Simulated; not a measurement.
# C₁₀H₂₀HfN₂O: a spread of methods and bases, part 2 of 2

Gaussian basis; the settings change from run to run. Earlier steps stand in the parts before.

### 6 B3LYP5/def2-mTZVPP

in.yaml reads:

```yaml
crystal:
  periodic: [false, false, false]
  atoms:
    - {symbol: C, position_ang: [-2.845152, -1.069393, -0.294879]}
    - {symbol: N, position_ang: [-1.989846, 0.027064, -0.659231]}
    - {symbol: C, position_ang: [-2.535889, 0.804675, -1.740817]}
    - {symbol: Hf, position_ang: [-0.059731, 0.345086, -0.026251]}
    - {symbol: O, position_ang: [0.024696, 2.299458, 0.131382]}
    - {symbol: N, position_ang: [-0.090776, -0.445903, 1.865143]}
    - {symbol: C, position_ang: [-1.048283, 0.263477, 2.689230]}
    - {symbol: C, position_ang: [0.601203, -1.446110, 2.625572]}
    - {symbol: C, position_ang: [0.775507, -1.110760, -1.887658]}
    - {symbol: C, position_ang: [1.380449, -1.610075, -0.718892]}
    - {symbol: C, position_ang: [2.297382, -0.636267, -0.251729]}
    - {symbol: C, position_ang: [2.264473, 0.468221, -1.125111]}
    - {symbol: C, position_ang: [3.101758, 1.699393, -1.039156]}
    - {symbol: C, position_ang: [1.304993, 0.177983, -2.126222]}
    - {symbol: H, position_ang: [-3.844713, -0.719378, 0.007912]}
    - {symbol: H, position_ang: [-2.995223, -1.777420, -1.127218]}
    - {symbol: H, position_ang: [-2.420830, -1.626899, 0.543813]}
    - {symbol: H, position_ang: [-3.518837, 1.226835, -1.479999]}
    - {symbol: H, position_ang: [-2.673842, 0.209210, -2.659022]}
    - {symbol: H, position_ang: [-1.882958, 1.648692, -1.986231]}
    - {symbol: H, position_ang: [0.607400, 3.052009, 0.089186]}
    - {symbol: H, position_ang: [-0.564233, 0.763619, 3.541566]}
    - {symbol: H, position_ang: [-1.816843, -0.413332, 3.092652]}
    - {symbol: H, position_ang: [-1.573442, 1.037254, 2.116770]}
    - {symbol: H, position_ang: [1.326297, -1.980194, 2.010927]}
    - {symbol: H, position_ang: [-0.094484, -2.191610, 3.042131]}
    - {symbol: H, position_ang: [1.143435, -1.009346, 3.479421]}
    - {symbol: H, position_ang: [0.020074, -1.607133, -2.478328]}
    - {symbol: H, position_ang: [1.176890, -2.566501, -0.259895]}
    - {symbol: H, position_ang: [2.913485, -0.717614, 0.632682]}
    - {symbol: H, position_ang: [4.038702, 1.571146, -1.589542]}
    - {symbol: H, position_ang: [3.359190, 1.938600, -0.005341]}
    - {symbol: H, position_ang: [2.587046, 2.560064, -1.471649]}
    - {symbol: H, position_ang: [1.032133, 0.835141, -2.941216]}
basis:
  gaussian: {orbitals: def2-mTZVPP}
hamiltonian: {xc: {name: B3LYP5}}
```

Command:

```sh
$ dft run in.yaml --threads 11 --pin off --events-out ev --progress --plain --max-ram 174080MiB --backend cuda --devices 0, --max-vram 75GiB
```

What it wrote, shortened:

```text
Functional definition: B3LYP5
  name "B3LYP5"
  cite "Stephens, Devlin, Chabalowski & Frisch, J. Phys. Chem. 98, 11623 (1994) doi:10.1021/j100096a001"
  cite "Becke, Phys. Rev. A 38, 3098 (1988) doi:10.1103/PhysRevA.38.3098"
  cite "Lee, Yang & Parr, Phys. Rev. B 37, 785 (1988) doi:10.1103/PhysRevB.37.785"
  cite "Vosko, Wilk & Nusair, Can. J. Phys. 58, 1200 (1980) doi:10.1139/p80-159"
[...]
3816 factors; their error is unknown
[...]
mean field -17028.20866854 eV, -625.7751264343 hartree, gradient 6.7e-5 eV, S^2 0.000000; 0 other end points of the search recorded, 0 dependent functions left out
reference -17028.20908641 eV, -625.7751417910 hartree; 57, 57 occupied and 341, 341 virtual orbitals, 3816 factors
Total energy: -17028.20908641 eV, -625.7751417910 hartree
```

Run time: 15 s. Hardware: 1 × H100 with 11 threads, shared host.

### 7 B97M-V/def2-TZVPP

Options: atoms shaken by 0.08 Å.

in.yaml reads:

```yaml
crystal:
  periodic: [false, false, false]
  atoms:
    - {symbol: C, position_ang: [-2.838685, -1.034646, -0.372808]}
    - {symbol: N, position_ang: [-1.881669, -0.000832, -0.760298]}
    - {symbol: C, position_ang: [-2.515608, 0.655540, -1.649712]}
    - {symbol: Hf, position_ang: [0.039965, 0.397590, 0.045767]}
    - {symbol: O, position_ang: [-0.107176, 2.327995, 0.030239]}
    - {symbol: N, position_ang: [-0.229379, -0.280788, 1.852272]}
    - {symbol: C, position_ang: [-1.044811, 0.340099, 2.586736]}
    - {symbol: C, position_ang: [0.646224, -1.377785, 2.727135]}
    - {symbol: C, position_ang: [0.744979, -1.157622, -1.912916]}
    - {symbol: C, position_ang: [1.380039, -1.653423, -0.819325]}
    - {symbol: C, position_ang: [2.311408, -0.662783, -0.175610]}
    - {symbol: C, position_ang: [2.352737, 0.420942, -1.197160]}
    - {symbol: C, position_ang: [3.078886, 1.699329, -0.994126]}
    - {symbol: C, position_ang: [1.266439, 0.330310, -2.124866]}
    - {symbol: H, position_ang: [-3.930425, -0.709824, -0.081097]}
    - {symbol: H, position_ang: [-2.986261, -1.739315, -1.154561]}
    - {symbol: H, position_ang: [-2.447836, -1.513672, 0.486290]}
    - {symbol: H, position_ang: [-3.471036, 1.351406, -1.447445]}
    - {symbol: H, position_ang: [-2.769003, 0.158144, -2.660450]}
    - {symbol: H, position_ang: [-1.842372, 1.598854, -2.010188]}
    - {symbol: H, position_ang: [0.456621, 3.016157, 0.017373]}
    - {symbol: H, position_ang: [-0.605081, 0.752841, 3.444589]}
    - {symbol: H, position_ang: [-1.802399, -0.330148, 3.106879]}
    - {symbol: H, position_ang: [-1.610276, 1.044374, 2.041389]}
    - {symbol: H, position_ang: [1.377568, -2.036904, 2.112422]}
    - {symbol: H, position_ang: [-0.094706, -2.124005, 3.010386]}
    - {symbol: H, position_ang: [1.057467, -1.047365, 3.519162]}
    - {symbol: H, position_ang: [0.103606, -1.528431, -2.510791]}
    - {symbol: H, position_ang: [1.002526, -2.758642, -0.372102]}
    - {symbol: H, position_ang: [2.943594, -0.745474, 0.541612]}
    - {symbol: H, position_ang: [4.031881, 1.560376, -1.622033]}
    - {symbol: H, position_ang: [3.352913, 1.987103, -0.002255]}
    - {symbol: H, position_ang: [2.436788, 2.681031, -1.440639]}
    - {symbol: H, position_ang: [0.983875, 0.775459, -2.845553]}
basis:
  gaussian: {orbitals: def2-TZVPP}
hamiltonian: {xc: {name: B97M-V}}
```

Same command.

What it wrote, shortened:

```text
Functional definition: B97M-V
  name "B97M-V"
  cite "Mardirossian & Head-Gordon, J. Chem. Phys. 142, 074111 (2015) doi:10.1063/1.4907719"
  cite "Becke, J. Chem. Phys. 107, 8554 (1997) doi:10.1063/1.475007"
  cite "Vydrov & Van Voorhis, J. Chem. Phys. 133, 244103 (2010) doi:10.1063/1.3521275"
  # Of w^i u^j: cxij and so on, Table III.
[...]
  gx(w, u) = cx00 + cx01*u + cx02*u^2 + (cx10 + cx11*u)*w
  gss(w, u) = css00 + css02*u^2 + css10*w + (css32*w^3 + css42*w^4)*u^2
  gos(w, u) = cos00 + cos01*u + cos03*u^3 + cos10*w + cos32*w^3*u^2
[...]
      + integral(e_c_pw_mod_opposite_spin*gos(b97_w_opposite, b97_u_opposite)) + vv10(b, c)
3799 factors; their error is unknown
[...]
mean field -17033.10198603 eV, -625.9549525353 hartree, gradient 6.1e-5 eV, S^2 0.000000; 0 other end points of the search recorded, 0 dependent functions left out
reference -17033.10208846 eV, -625.9549562996 hartree; 57, 57 occupied and 682, 682 virtual orbitals, 3799 factors
Total energy: -17033.10208846 eV, -625.9549562996 hartree
```

Wall time 20 s (1 × H100 with 11 threads, shared host).

### 8 r2SCAN/def2-TZVPP

Set apart from the defaults: D4 dispersion.

in.yaml reads:

```yaml
crystal:
  periodic: [false, false, false]
  atoms:
    - {symbol: C, position_ang: [-2.845152, -1.069393, -0.294879]}
    - {symbol: N, position_ang: [-1.989846, 0.027064, -0.659231]}
    - {symbol: C, position_ang: [-2.535889, 0.804675, -1.740817]}
    - {symbol: Hf, position_ang: [-0.059731, 0.345086, -0.026251]}
    - {symbol: O, position_ang: [0.024696, 2.299458, 0.131382]}
    - {symbol: N, position_ang: [-0.090776, -0.445903, 1.865143]}
    - {symbol: C, position_ang: [-1.048283, 0.263477, 2.689230]}
    - {symbol: C, position_ang: [0.601203, -1.446110, 2.625572]}
    - {symbol: C, position_ang: [0.775507, -1.110760, -1.887658]}
    - {symbol: C, position_ang: [1.380449, -1.610075, -0.718892]}
    - {symbol: C, position_ang: [2.297382, -0.636267, -0.251729]}
    - {symbol: C, position_ang: [2.264473, 0.468221, -1.125111]}
    - {symbol: C, position_ang: [3.101758, 1.699393, -1.039156]}
    - {symbol: C, position_ang: [1.304993, 0.177983, -2.126222]}
    - {symbol: H, position_ang: [-3.844713, -0.719378, 0.007912]}
    - {symbol: H, position_ang: [-2.995223, -1.777420, -1.127218]}
    - {symbol: H, position_ang: [-2.420830, -1.626899, 0.543813]}
    - {symbol: H, position_ang: [-3.518837, 1.226835, -1.479999]}
    - {symbol: H, position_ang: [-2.673842, 0.209210, -2.659022]}
    - {symbol: H, position_ang: [-1.882958, 1.648692, -1.986231]}
    - {symbol: H, position_ang: [0.607400, 3.052009, 0.089186]}
    - {symbol: H, position_ang: [-0.564233, 0.763619, 3.541566]}
    - {symbol: H, position_ang: [-1.816843, -0.413332, 3.092652]}
    - {symbol: H, position_ang: [-1.573442, 1.037254, 2.116770]}
    - {symbol: H, position_ang: [1.326297, -1.980194, 2.010927]}
    - {symbol: H, position_ang: [-0.094484, -2.191610, 3.042131]}
    - {symbol: H, position_ang: [1.143435, -1.009346, 3.479421]}
    - {symbol: H, position_ang: [0.020074, -1.607133, -2.478328]}
    - {symbol: H, position_ang: [1.176890, -2.566501, -0.259895]}
    - {symbol: H, position_ang: [2.913485, -0.717614, 0.632682]}
    - {symbol: H, position_ang: [4.038702, 1.571146, -1.589542]}
    - {symbol: H, position_ang: [3.359190, 1.938600, -0.005341]}
    - {symbol: H, position_ang: [2.587046, 2.560064, -1.471649]}
    - {symbol: H, position_ang: [1.032133, 0.835141, -2.941216]}
basis:
  gaussian: {orbitals: def2-TZVPP}
hamiltonian: {xc: {name: r2SCAN}, dispersion: d4}
output: {forces: true}
```

Launched as before.

What it wrote, shortened:

```text
Functional definition: r2SCAN
  name "r2SCAN"
  cite "Furness, Kaplan, Ning, Perdew & Sun, J. Phys. Chem. Lett. 11, 8208 (2020) doi:10.1021/acs.jpclett.0c02405"
  cite "Furness, Kaplan, Ning, Perdew & Sun, J. Phys. Chem. Lett. 11, 9248 (2020) doi:10.1021/acs.jpclett.0c03077"
  parent r2scan
[...]
3799 factors; their error is unknown
[...]
mean field -17032.15810409 eV, -625.9202655139 hartree, gradient 6.4e-5 eV, S^2 0.000000; 0 other end points of the search recorded, 0 dependent functions left out
[...]
reference -17032.15812484 eV, -625.9202662765 hartree; 57, 57 occupied and 682, 682 virtual orbitals, 3799 factors
Total energy: -17032.46461135 eV, -625.9315294480 hartree
Atom 0 at    -2.845152    -1.069393    -0.294879 Å, force    -0.122335    -0.163082     0.056908 eV/Å
Atom 1 at    -1.989846     0.027064    -0.659231 Å, force     0.100760     0.055212     0.126288 eV/Å
[...]
Atom 24 at     1.326297    -1.980194     2.010927 Å, force    -0.014002     0.012346     0.008833 eV/Å
Atom 25 at    -0.094484    -2.191610     3.042131 Å, force    -0.007947    -0.000737     0.008858 eV/Å
Atom 26 at     1.143435    -1.009346     3.479421 Å, force    -0.000464     0.002962     0.012838 eV/Å
Atom 27 at     0.020074    -1.607133    -2.478328 Å, force    -0.001576    -0.000556    -0.000011 eV/Å
Atom 28 at     1.176890    -2.566501    -0.259895 Å, force    -0.002336     0.000451    -0.002797 eV/Å
Atom 29 at     2.913485    -0.717614     0.632682 Å, force     0.003083     0.005484     0.001465 eV/Å
Atom 30 at     4.038702     1.571146    -1.589542 Å, force    -0.002521     0.008589     0.005896 eV/Å
Atom 31 at     3.359190     1.938600    -0.005341 Å, force     0.002845     0.000154    -0.009718 eV/Å
Atom 32 at     2.587046     2.560064    -1.471649 Å, force     0.007070    -0.003755     0.000799 eV/Å
Atom 33 at     1.032133     0.835141    -2.941216 Å, force    -0.000587     0.009722     0.000050 eV/Å
Dipole moment:     0.252896     0.052401    -0.053928 e Å
```

Run time: 16 s. Hardware: 1 × H100 with 11 threads, shared host.

Largest force 0.250 eV/Å, dipole 1.27 D.

### 9 B3LYP5/def2-SVP

Edit in.yaml of step 8 so:

```diff
@@ -38,4 +38,3 @@
 basis:
-  gaussian: {orbitals: def2-TZVPP}
-hamiltonian: {xc: {name: r2SCAN}, dispersion: d4}
-output: {forces: true}
+  gaussian: {orbitals: def2-SVP}
+hamiltonian: {xc: {name: B3LYP5}}
```

Command:

```sh
$ dft run in.yaml --threads 11 --pin off --events-out ev --progress --plain --max-ram 174080MiB --backend cpu
```

What it wrote, shortened:

```text
Functional definition: B3LYP5
  name "B3LYP5"
  cite "Stephens, Devlin, Chabalowski & Frisch, J. Phys. Chem. 98, 11623 (1994) doi:10.1021/j100096a001"
  cite "Becke, Phys. Rev. A 38, 3098 (1988) doi:10.1103/PhysRevA.38.3098"
  cite "Lee, Yang & Parr, Phys. Rev. B 37, 785 (1988) doi:10.1103/PhysRevB.37.785"
  cite "Vosko, Wilk & Nusair, Can. J. Phys. 58, 1200 (1980) doi:10.1139/p80-159"
[...]
3566 factors; their error is unknown
[...]
mean field -17011.53372472 eV, -625.1623335516 hartree, gradient 5.6e-5 eV, S^2 0.000000; 0 other end points of the search recorded, 0 dependent functions left out
reference -17011.53414105 eV, -625.1623488517 hartree; 57, 57 occupied and 257, 257 virtual orbitals, 3566 factors
Total energy: -17011.53414105 eV, -625.1623488517 hartree
```

Wall time 21 s (11 threads, shared host).

### 10 The runs in one table

| level | charge | multiplicity | geometry | functions | energy (eV) | time |
| --- | --- | --- | --- | --- | --- | --- |
| BLYP/def2-SVPD | 0 | 1 | shaken | 458 | -17013.494 | 21 s |
| r2SCANh/def2-TZVPP | 0 | 1 | relaxed, point charge | 739 | -17030.956 | 21 s |
| PBE0/def2-TZVPD | 1 | 2 | scaled | 707 | -17006.950 | 27 s |
| HSE06/def2-TZVPD | 0 | 1 | scaled | 707 | -16983.685 | 16 s |
| B3LYP5/def2-mTZVPP | 0 | 1 | relaxed | 398 | -17028.209 | 15 s |
| B97M-V/def2-TZVPP | 0 | 1 | shaken | 739 | -17033.102 | 20 s |
| r2SCAN/def2-TZVPP | 0 | 1 | relaxed | 739 | -17032.465 | 16 s |
| B3LYP5/def2-SVP | 0 | 1 | relaxed | 314 | -17011.534 | 21 s |

### 11 Results

What follows sums up all 2 parts.

| quantity | value |
| --- | --- |
| runs | 8 |
| quickest | B3LYP5/def2-mTZVPP, 15 s |
| slowest | PBE0/def2-TZVPD, 27 s |
| spread of total energies, same state and geometry | 20.9 eV |

**Reading.** The times lie within a factor of two. Total energies at one charge and spin differ by 21 eV between levels, so only differences within one level mean anything. At the PBE0-D4/def2-TZVP geometry and in the same state, runs without warnings or point charges leave forces up to 0.25 eV/Å (r2SCAN/def2-TZVPP), against 6.3 eV/Å where the atoms were moved.

Hardware for the timed runs behind this: 11 threads (processor not recorded), plus one NVIDIA H100 GPU for 7 of the runs. The program was a development build.
